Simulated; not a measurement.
**C4H4O2Ti: a few steps of dynamics**

Aim: follow C4H4O2Ti for 20 steps at constant energy (300 K) and see how far bonds stretch and how energy moves between motion and potential.

Method: PBE/def2-SVP with D3(BJ) with three-body dispersion; program: unnamed code, Gaussian basis.

## 1. Structure used throughout

The geometry comes from an earlier relaxation with PBE0-D4 in a triple-zeta def2 set; it is a stationary point, not always the lowest conformer.

SMILES `C#[C][Ti]([OH])([OH])[C]#C`, 11 atoms, charge 0, spin multiplicity 1.

Atoms are counted from 1 here; the program's logs count them from 0.

Bond lengths: C1–C2 1.215 Å, C1–H8 1.067 Å, C2–Ti3 2.035 Å, Ti3–O4 1.773 Å, Ti3–O5 1.773 Å, Ti3–C6 2.035 Å, O4–H9 0.959 Å, O5–H10 0.959 Å, C6–C7 1.215 Å, C7–H11 1.067 Å. Angles: C2–C1–H8 179.8°, C1–C2–Ti3 178.8°, C2–Ti3–O4 110.2°, C2–Ti3–O5 110.2°, C2–Ti3–C6 105.8°, O4–Ti3–O5 110.1°, O4–Ti3–C6 110.2°, O5–Ti3–C6 110.2°, Ti3–O4–H9 132.7°, Ti3–O5–H10 132.6°, Ti3–C6–C7 178.8°, C6–C7–H11 179.8°.

## 2. Dynamics

The input, in.yaml:

```yaml
crystal:
  periodic: [false, false, false]
  atoms:
    - {symbol: C, position_ang: [1.152190, -2.472792, 0.893502]}
    - {symbol: C, position_ang: [0.785305, -1.326261, 0.726983]}
    - {symbol: Ti, position_ang: [0.151019, 0.581428, 0.414544]}
    - {symbol: O, position_ang: [-0.835544, 1.131331, 1.781560]}
    - {symbol: O, position_ang: [1.540236, 1.661058, 0.193050]}
    - {symbol: C, position_ang: [-0.969990, 0.520894, -1.282202]}
    - {symbol: C, position_ang: [-1.635120, 0.460758, -2.297512]}
    - {symbol: H, position_ang: [1.472682, -3.480385, 1.036940]}
    - {symbol: H, position_ang: [-1.641655, 0.795391, 2.178831]}
    - {symbol: H, position_ang: [2.264620, 1.667010, -0.436053]}
    - {symbol: H, position_ang: [-2.218541, 0.404668, -3.189144]}
basis:
  gaussian: {orbitals: def2-SVP}
hamiltonian: {xc: {name: PBE}, dispersion: d3bjatm}
md: {timestep: 0.5 fs, n_steps: 20, ensemble: nve, temperature: 300, initial_velocities: maxwell_boltzmann, seed: 209}
```

Started as:

```sh
> dft run in.yaml --threads 4 --pin off --events-out ev --progress --plain --max-ram 11315MiB
```

Output (excerpt; [...] marks lines left out):

```text
Functional definition: PBE
  name "PBE"
  cite "Perdew, Burke & Ernzerhof, Phys. Rev. Lett. 77, 3865 (1996) doi:10.1103/PhysRevLett.77.3865"
  parent pbe
[...]
1530 factors; their error is unknown
[...]
mean field -31396.87551689 eV, -1153.8138936789 hartree, gradient 2.6e-5 eV, S^2 0.000000; 0 other end points of the search recorded, 0 dependent functions left out
[...]
reference -31396.87560305 eV, -1153.8138968454 hartree; 33, 33 occupied and 102, 102 virtual orbitals, 1530 factors
md step     0: t =     0.00 fs  T =   300.0 K  F+E_penalty+E_count = -31397.12665446 eV  E_kin = 0.349002 eV  conserved = -31396.77765247 eV  (33 SCF iters)
[...]
md step     5: t =     2.50 fs  T =   316.5 K  F+E_penalty+E_count = -31397.14618418 eV  E_kin = 0.368195 eV  conserved = -31396.77798880 eV  (35 SCF iters)
[...]
md step    10: t =     5.00 fs  T =   264.8 K  F+E_penalty+E_count = -31397.08565291 eV  E_kin = 0.308021 eV  conserved = -31396.77763185 eV  (35 SCF iters)
[...]
md step    15: t =     7.50 fs  T =   185.9 K  F+E_penalty+E_count = -31396.99389398 eV  E_kin = 0.216322 eV  conserved = -31396.77757157 eV  (37 SCF iters)
[...]
md step    19: t =     9.50 fs  T =   160.3 K  F+E_penalty+E_count = -31396.96381781 eV  E_kin = 0.186521 eV  conserved = -31396.77729690 eV  (38 SCF iters)
[...]
md step    20: t =    10.00 fs  T =   161.4 K  F+E_penalty+E_count = -31396.96505647 eV  E_kin = 0.187787 eV  conserved = -31396.77726912 eV  (36 SCF iters)
Total energy: -31396.96514846 eV, -1153.8171875785 hartree
Atom 0 at     1.141011    -2.447467     0.843791 Å, force    -0.555838     1.106279    -0.086737 eV/Å
Atom 1 at     0.751111    -1.260173     0.739972 Å, force     0.899742    -2.498286     0.348097 eV/Å
Atom 2 at     0.157710     0.569999     0.428204 Å, force     0.508391     1.513322    -0.503464 eV/Å
Atom 3 at    -0.838918     1.145137     1.773670 Å, force     0.749790     0.612923     0.168357 eV/Å
Atom 4 at     1.552610     1.672107     0.192762 Å, force    -0.836370    -0.122964     0.617819 eV/Å
Atom 5 at    -0.915729     0.456964    -1.274864 Å, force    -1.557655    -0.279687    -1.588409 eV/Å
Atom 6 at    -1.683347     0.428626    -2.278621 Å, force     1.700565     0.584048     1.510224 eV/Å
Atom 7 at     1.399767    -3.494813     0.928656 Å, force     0.123459    -0.069859     0.013725 eV/Å
Atom 8 at    -1.692788     0.744222     1.904175 Å, force    -1.234537    -0.497141     0.324451 eV/Å
Atom 9 at     2.298037     1.647048    -0.407844 Å, force     0.634538    -0.064839    -0.541863 eV/Å
Atom 10 at    -2.119725     0.693856    -3.228275 Å, force    -0.432085    -0.283796    -0.262199 eV/Å
Dipole moment:    -0.003138    -0.215886    -0.185711 e Å
```

Wall time 19 s (4 threads of Intel Xeon 6975P-C, shared host).

## 3. The trajectory

Step by step, with energies from the first frame:

```csv
time (fs),T (K),potential (meV),conserved (meV),C2–Ti3 (Å)
0.0,300,0.0,0.00,2.035
0.5,295,6.4,0.30,2.030
1.0,293,8.3,0.49,2.026
1.5,298,3.2,0.40,2.021
2.0,307,-7.8,0.07,2.015
2.5,316,-19.5,-0.34,2.010
3.0,322,-25.8,-0.62,2.004
3.5,318,-22.2,-0.67,1.998
4.0,306,-8.0,-0.51,1.991
4.5,287,14.5,-0.25,1.985
5.0,265,41.0,0.02,1.979
5.5,242,67.3,0.22,1.973
6.0,223,90.3,0.31,1.968
6.5,207,108.4,0.28,1.963
7.0,195,122.1,0.19,1.959
7.5,186,132.8,0.08,1.956
8.0,178,142.1,0.03,1.953
8.5,170,151.0,0.07,1.951
9.0,164,158.6,0.21,1.950
9.5,160,162.8,0.36,1.949
10.0,161,161.6,0.38,1.949
```

Positions (Å) and forces (eV/Å) at 10.0 fs:

```xyz
11

C     1.141   -2.447    0.844   -0.556    1.106   -0.087
C     0.751   -1.260    0.740    0.900   -2.498    0.348
Ti    0.158    0.570    0.428    0.508    1.513   -0.503
O    -0.839    1.145    1.774    0.750    0.613    0.168
O     1.553    1.672    0.193   -0.836   -0.123    0.618
C    -0.916    0.457   -1.275   -1.558   -0.280   -1.588
C    -1.683    0.429   -2.279    1.701    0.584    1.510
H     1.400   -3.495    0.929    0.123   -0.070    0.014
H    -1.693    0.744    1.904   -1.235   -0.497    0.324
H     2.298    1.647   -0.408    0.635   -0.065   -0.542
H    -2.120    0.694   -3.228   -0.432   -0.284   -0.262
```

## 4. Summary of results

| quantity | value |
| --- | --- |
| length | 20 steps of 0.5 fs |
| temperature, first and last frame | 300, 161 K |
| temperature, second half | mean 196 K, from 160 to 265 K |
| swing of the potential | 189 meV |
| largest change of the conserved energy | 0.67 meV |
| range of C2–Ti3 | 1.949 to 2.035 Å |

**Reading.** The conserved energy moves by 0.67 meV, 0.4 % of the potential's swing, so the step is short enough for this stretch. C2–Ti3 swings most, by 0.09 Å; no bond breaks. A run of 10 fs gives no averages.
